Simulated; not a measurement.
# BClH₆Si₂: single points with varied inputs

How do the results and run time of BClH₆Si₂ respond when the settings are drawn wide?

The runs use an electronic-structure code, Gaussian basis; the settings change from run to run.

### Step 1. The relaxed structure

The structure was relaxed beforehand with PBE0-D4 in a triple-zeta def2 set.

SMILES `[SiH3][SiH2]BCl`, 10 atoms, charge 0, spin multiplicity 1.

Atoms are counted from 1 here; the program's logs count them from 0.

Bond lengths: Si1–Si2 2.348 Å, Si1–H5 1.488 Å, Si1–H6 1.487 Å, Si1–H7 1.487 Å, Si2–B3 2.005 Å, Si2–H8 1.489 Å, Si2–H9 1.490 Å, B3–Cl4 1.741 Å, B3–H10 1.194 Å. Angles: Si2–Si1–H5 110.1°, Si2–Si1–H6 110.6°, Si2–Si1–H7 109.7°, H5–Si1–H6 108.8°, H5–Si1–H7 108.7°, H6–Si1–H7 109.0°, Si1–Si2–B3 105.8°, Si1–Si2–H8 108.6°, Si1–Si2–H9 108.4°, B3–Si2–H8 112.3°, B3–Si2–H9 112.0°, H8–Si2–H9 109.5°, Si2–B3–Cl4 120.0°, Si2–B3–H10 123.7°, Cl4–B3–H10 116.1°.

Geometry (Å):

```
atom    x (Å)    y (Å)    z (Å)
 Si1  -1.2888   0.8100   0.6283
 Si2   0.5440  -0.6549   0.5288
  B3   1.3642  -0.3833  -1.2804
 Cl4   0.7974  -1.3080  -2.6423
  H5  -0.8334   2.2115   0.4255
  H6  -1.9650   0.7129   1.9495
  H7  -2.2644   0.4669  -0.4404
  H8   0.0512  -2.0463   0.7222
  H9   1.4865  -0.3047   1.6279
 H10   2.1915   0.4449  -1.5160
```

### Step 2. r2SCAN50/def2-TZVPD

This run has charge -1, multiplicity 2, restricted open-shell orbitals.

The input, in.yaml:

```yaml
crystal:
  periodic: [false, false, false]
  atoms:
    - {symbol: Si, position_ang: [-1.288781, 0.809980, 0.628278]}
    - {symbol: Si, position_ang: [0.543972, -0.654929, 0.528775]}
    - {symbol: B, position_ang: [1.364224, -0.383289, -1.280359]}
    - {symbol: Cl, position_ang: [0.797352, -1.308034, -2.642291]}
    - {symbol: H, position_ang: [-0.833432, 2.211549, 0.425497]}
    - {symbol: H, position_ang: [-1.965035, 0.712865, 1.949473]}
    - {symbol: H, position_ang: [-2.264368, 0.466861, -0.440367]}
    - {symbol: H, position_ang: [0.051169, -2.046259, 0.722167]}
    - {symbol: H, position_ang: [1.486526, -0.304700, 1.627860]}
    - {symbol: H, position_ang: [2.191475, 0.444855, -1.516032]}
basis:
  gaussian: {orbitals: def2-TZVPD}
total_charge: -1
magnetization: {spin_polarized: false, initial_magnetization: 1}
hamiltonian: {xc: {name: r2SCAN50}}
output: {forces: true}
```

Launch:

```bash
> dft run in.yaml --threads 2 --pin off --events-out ev --progress --plain --max-ram 4352MiB
```

Standard output, shortened:

```text
Functional definition: r2SCAN50
  name "r2SCAN50"
  cite "Bursch, Neugebauer, Ehlert & Grimme, J. Chem. Phys. 156, 134105 (2022) doi:10.1063/5.0086040"
  cite "Furness, Kaplan, Ning, Perdew & Sun, J. Phys. Chem. Lett. 11, 8208 (2020) doi:10.1021/acs.jpclett.0c02405"
  cite "Furness, Kaplan, Ning, Perdew & Sun, J. Phys. Chem. Lett. 11, 9248 (2020) doi:10.1021/acs.jpclett.0c03077"
  parent r2scan
[...]
1467 factors; their error is unknown
[...]
mean field -29050.74831957 eV, -1067.5953094396 hartree, gradient 8.4e-5 eV, S^2 0.750000; 0 other end points of the search recorded, 0 dependent functions left out
[...]
reference -29050.74834117 eV, -1067.5953102334 hartree; 29, 28 occupied and 194, 195 virtual orbitals, 1467 factors
Total energy: -29050.74834117 eV, -1067.5953102334 hartree
Atom 0 at    -1.288781     0.809980     0.628278 Å, force     0.493759    -0.555719     0.234032 eV/Å
Atom 1 at     0.543972    -0.654929     0.528775 Å, force     0.596799     0.397532    -1.524453 eV/Å
Atom 2 at     1.364224    -0.383289    -1.280359 Å, force     0.465308     0.726589     1.958080 eV/Å
Atom 3 at     0.797352    -1.308034    -2.642291 Å, force    -0.667998    -1.009892    -1.491468 eV/Å
Atom 4 at    -0.833432     2.211549     0.425497 Å, force    -0.155598    -0.061888     0.066141 eV/Å
Atom 5 at    -1.965035     0.712865     1.949473 Å, force    -0.418645     0.315543     0.030827 eV/Å
Atom 6 at    -2.264368     0.466861    -0.440367 Å, force    -0.032516     0.125512     0.133796 eV/Å
Atom 7 at     0.051169    -2.046259     0.722167 Å, force    -0.135556     0.006249     0.273682 eV/Å
Atom 8 at     1.486526    -0.304700     1.627860 Å, force    -0.182939    -0.010713     0.243555 eV/Å
Atom 9 at     2.191475     0.444855    -1.516032 Å, force     0.037385     0.066787     0.075808 eV/Å
Dipole moment:    -0.461783     0.066193     0.302568 e Å
```

Run time: 25 s. Hardware: 2 threads of Arm Neoverse V2, shared host; peak memory 0.98 GiB.

Largest force 2.140 eV/Å.

### Step 3. PBEsol/6-31G

in.yaml: that of step 2 with these lines changed.

```diff
@@ -14,6 +14,3 @@
 basis:
-  gaussian: {orbitals: def2-TZVPD}
-total_charge: -1
-magnetization: {spin_polarized: false, initial_magnetization: 1}
-hamiltonian: {xc: {name: r2SCAN50}}
-output: {forces: true}
+  gaussian: {orbitals: 6-31G}
+hamiltonian: {xc: {name: PBEsol}}
```

The command is unchanged.

Standard output:

```text
Functional definition: PBEsol
  name "PBEsol"
  cite "Perdew et al., Phys. Rev. Lett. 100, 136406 (2008) doi:10.1103/PhysRevLett.100.136406"
  cite "Perdew, Burke & Ernzerhof, Phys. Rev. Lett. 77, 3865 (1996) doi:10.1103/PhysRevLett.77.3865"
  parent pbesol
  exchange = pbesol_x
  correlation = pbesol_c
738 factors; integrals over basis functions are off by at most 2.0e-4 eV
mean field evaluation 1: about -28980.8188 eV, gradient 1.5e1 eV
mean field evaluation 2: about -28981.1337 eV, gradient 1.3e1 eV
mean field evaluation 4: about -28981.7695 eV, gradient 8.8e-1 eV
mean field evaluation 8: about -28981.7586 eV, gradient 1.5e-2 eV
mean field -28981.75860785 eV, -1065.0599842969 hartree, gradient 3.7e-5 eV, S^2 0.000000; 0 other end points of the search recorded, 0 dependent functions left out
reference -28981.75864707 eV, -1065.0599857384 hartree; 28, 28 occupied and 32, 32 virtual orbitals, 738 factors
Total energy: -28981.75864707 eV, -1065.0599857384 hartree
```

Wall time 0.9 s (2 threads of Arm Neoverse V2, shared host).

### Step 4. r2SCAN0/6-31G*

in.yaml: that of step 3 with these lines changed.

```diff
@@ -14,3 +14,4 @@
 basis:
-  gaussian: {orbitals: 6-31G}
-hamiltonian: {xc: {name: PBEsol}}
+  gaussian: {orbitals: "6-31G*"}
+hamiltonian: {xc: {name: r2SCAN0}}
+output: {forces: true}
```

The command is unchanged.

Standard output, shortened:

```text
Functional definition: r2SCAN0
  name "r2SCAN0"
  cite "Bursch, Neugebauer, Ehlert & Grimme, J. Chem. Phys. 156, 134105 (2022) doi:10.1063/5.0086040"
  cite "Furness, Kaplan, Ning, Perdew & Sun, J. Phys. Chem. Lett. 11, 8208 (2020) doi:10.1021/acs.jpclett.0c02405"
  cite "Furness, Kaplan, Ning, Perdew & Sun, J. Phys. Chem. Lett. 11, 9248 (2020) doi:10.1021/acs.jpclett.0c03077"
  parent r2scan
[...]
828 factors; integrals over basis functions are off by at most 8.0e-4 eV
[...]
mean field -29047.72171159 eV, -1067.4840836480 hartree, gradient 8.0e-5 eV, S^2 0.000000; 0 other end points of the search recorded, 0 dependent functions left out
[...]
reference -29047.72172058 eV, -1067.4840839785 hartree; 28, 28 occupied and 56, 56 virtual orbitals, 828 factors
Total energy: -29047.72172058 eV, -1067.4840839785 hartree
Atom 0 at    -1.288781     0.809980     0.628278 Å, force     0.004262    -0.018039     0.015997 eV/Å
Atom 1 at     0.543972    -0.654929     0.528775 Å, force    -0.068870     0.014246     0.106937 eV/Å
Atom 2 at     1.364224    -0.383289    -1.280359 Å, force     0.121906     0.109667     0.060401 eV/Å
Atom 3 at     0.797352    -1.308034    -2.642291 Å, force    -0.042478    -0.080336    -0.138598 eV/Å
Atom 4 at    -0.833432     2.211549     0.425497 Å, force    -0.033535    -0.058255     0.008616 eV/Å
Atom 5 at    -1.965035     0.712865     1.949473 Å, force     0.022583     0.015260    -0.065788 eV/Å
Atom 6 at    -2.264368     0.466861    -0.440367 Å, force     0.036396     0.029622     0.052409 eV/Å
Atom 7 at     0.051169    -2.046259     0.722167 Å, force     0.034470     0.056712    -0.001011 eV/Å
Atom 8 at     1.486526    -0.304700     1.627860 Å, force    -0.036666    -0.028400    -0.044879 eV/Å
Atom 9 at     2.191475     0.444855    -1.516032 Å, force    -0.038068    -0.040478     0.005916 eV/Å
Dipole moment:     0.048952     0.075657     0.123812 e Å
```

It took 3.6 s on 2 threads of Arm Neoverse V2, shared host.

Largest force 0.175 eV/Å, dipole 0.74 D.

### Step 5. r2SCAN/def2-mTZVP

Set apart from the defaults: coordinates scaled by 1.12, a grid of angular degree 47, the search for lower states set to light.

The input, in.yaml:

```yaml
crystal:
  periodic: [false, false, false]
  atoms:
    - {symbol: Si, position_ang: [-1.443435, 0.907177, 0.703671]}
    - {symbol: Si, position_ang: [0.609249, -0.733521, 0.592228]}
    - {symbol: B, position_ang: [1.527931, -0.429283, -1.434002]}
    - {symbol: Cl, position_ang: [0.893035, -1.464998, -2.959366]}
    - {symbol: H, position_ang: [-0.933444, 2.476935, 0.476557]}
    - {symbol: H, position_ang: [-2.200840, 0.798408, 2.183409]}
    - {symbol: H, position_ang: [-2.536092, 0.522884, -0.493211]}
    - {symbol: H, position_ang: [0.057309, -2.291810, 0.808828]}
    - {symbol: H, position_ang: [1.664909, -0.341264, 1.823203]}
    - {symbol: H, position_ang: [2.454452, 0.498238, -1.697955]}
basis:
  gaussian: {orbitals: def2-mTZVP, final_grid: {core_spheres: 20, valence_spheres: 16, degree: 47}}
hamiltonian: {xc: {name: r2SCAN}}
scf: {lower_state_search: light}
output: {forces: true}
```

The command is unchanged.

Standard output, shortened:

```text
Functional definition: r2SCAN
  name "r2SCAN"
  cite "Furness, Kaplan, Ning, Perdew & Sun, J. Phys. Chem. Lett. 11, 8208 (2020) doi:10.1021/acs.jpclett.0c02405"
  cite "Furness, Kaplan, Ning, Perdew & Sun, J. Phys. Chem. Lett. 11, 9248 (2020) doi:10.1021/acs.jpclett.0c03077"
  parent r2scan
[...]
1095 factors; their error is unknown
[...]
mean field -29047.54718467 eV, -1067.4776699018 hartree, gradient 3.1e-5 eV, S^2 0.000000; 0 other end points of the search recorded, 0 dependent functions left out
[...]
reference -29047.54720056 eV, -1067.4776704859 hartree; 28, 28 occupied and 75, 75 virtual orbitals, 1095 factors
Total energy: -29047.54720056 eV, -1067.4776704859 hartree
Atom 0 at    -1.443435     0.907177     0.703671 Å, force    -0.365049     0.284452    -0.013668 eV/Å
Atom 1 at     0.609249    -0.733521     0.592228 Å, force    -0.014780    -0.151808    -0.049238 eV/Å
Atom 2 at     1.527931    -0.429283    -1.434002 Å, force     0.023883     0.015349    -0.667019 eV/Å
Atom 3 at     0.893035    -1.464998    -2.959366 Å, force     0.940844     1.550039     2.308719 eV/Å
Atom 4 at    -0.933444     2.476935     0.476557 Å, force    -0.666918    -2.051585     0.298152 eV/Å
Atom 5 at    -2.200840     0.798408     2.183409 Å, force     0.991684     0.142096    -1.930331 eV/Å
Atom 6 at    -2.536092     0.522884    -0.493211 Å, force     1.432516     0.508486     1.572747 eV/Å
Atom 7 at     0.057309    -2.291810     0.808828 Å, force     0.740631     2.018663    -0.278300 eV/Å
Atom 8 at     1.664909    -0.341264     1.823203 Å, force    -1.323143    -0.516905    -1.620646 eV/Å
Atom 9 at     2.454452     0.498238    -1.697955 Å, force    -1.759669    -1.798788     0.379583 eV/Å
Dipole moment:     0.065982     0.127144     0.227097 e Å
```

Run time: 4.7 s. Hardware: 2 threads of Arm Neoverse V2, shared host.

Largest force 2.936 eV/Å, dipole 1.29 D.

(Part 1 of 2 ends here.)
